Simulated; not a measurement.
What does this script print? It uses the Python package of the program (0.2.0).

`fdcheck_cao.py`:
```python
"""Forces and pressure of CaO against finite differences of the energy, atoms off their sites."""

import logging
import sys

import dft as az
import numpy as np

logging.basicConfig(stream=sys.stdout, format="%(levelname)s:%(name)s:%(message)s")
logger = logging.getLogger("cao")
logger.setLevel(logging.INFO)

VECTORS = np.array([
    [0.02194, 2.40533, 2.3751],
    [2.4078, 0.01619, 2.38085],
    [2.43747, 2.44075, -0.01348],
])
SITES = [
    ("Ca", (0.98811, 0.01899, 0.99678)),
    ("O", (0.54635, 0.45636, 0.49741)),
]


def make_crystal(cell):
    crystal = az.Crystal(lattice=az.Lattice.of(cell))
    for symbol, position in SITES:
        crystal = crystal.atom(symbol, position)
    return crystal


def main() -> None:
    def solve(crystal):
        return (
            crystal.calculation()
            .functional("pbe")
            .occupations("fixed")
            .basis(540, xc_grid=2)
            .kpoints(6, 6, 6)
            .scf(tolerance=1e-09)
            .forces()
            .stress()
            .run(threads=1)
        ).report


    centre = solve(make_crystal(VECTORS))
    start = make_crystal(VECTORS)
    # move one atom both ways along a Cartesian axis
    logger.info(f"force on atom 0 along z: analytic {centre['forces_ev_ang'][0][2]:.4f} eV/A")
    for h in (0.005, 0.02):
        shift = np.eye(3)[2] * h @ np.linalg.inv(VECTORS)
        plus, minus = (solve(start.move(0, to=np.array(SITES[0][1]) + sign * shift))["lagrangian_ev"] for sign in (1, -1))
        logger.info(f"  step {h} A: numerical {-(plus - minus) / (2 * h):.4f} eV/A")
    # P = -dF/dV; the difference feels the change of the plane-wave count with the cell
    volume = abs(np.linalg.det(VECTORS))
    larger, smaller = (solve(make_crystal(VECTORS * (1 + sign * 0.005) ** (1 / 3)))["lagrangian_ev"] for sign in (1, -1))
    numerical = -(larger - smaller) / (0.01 * volume) * 160.21766
    logger.info(f"pressure: analytic {np.trace(centre['stress_gpa']) / 3:.3f}, numerical {numerical:.3f} GPa")


if __name__ == "__main__":
    main()
```

```console
$ python fdcheck_cao.py
DeckWarning: output.stress: scf.convergence.dr2_threshold = 1e-9 eV is looser than the 2e-10 eV advised for a printed stress (1e-10 eV for each atom of the cell: 2). What an SCF threshold leaves in a stress goes as its square root, and in the free energy as [...]
INFO:cao:force on atom 0 along z: analytic -0.0349 eV/A
INFO:cao:  step 0.005 A: numerical -0.0349 eV/A
INFO:cao:  step 0.02 A: numerical -0.0350 eV/A
INFO:cao:pressure: analytic 3.186, numerical 3.189 GPa
```
(Warnings from the package without file and line, shortened.)

Notes:
- Pressure is positive in compression.
- The cell is a database structure, distorted on purpose.
- The central difference errs as the square of the step, so the shorter step is the fairer test; what remains comes from the finite grid and the SCF threshold.
- It ran for 40 s on 1 thread of Arm Neoverse V1, on a shared host, peak memory 0.41 GiB.
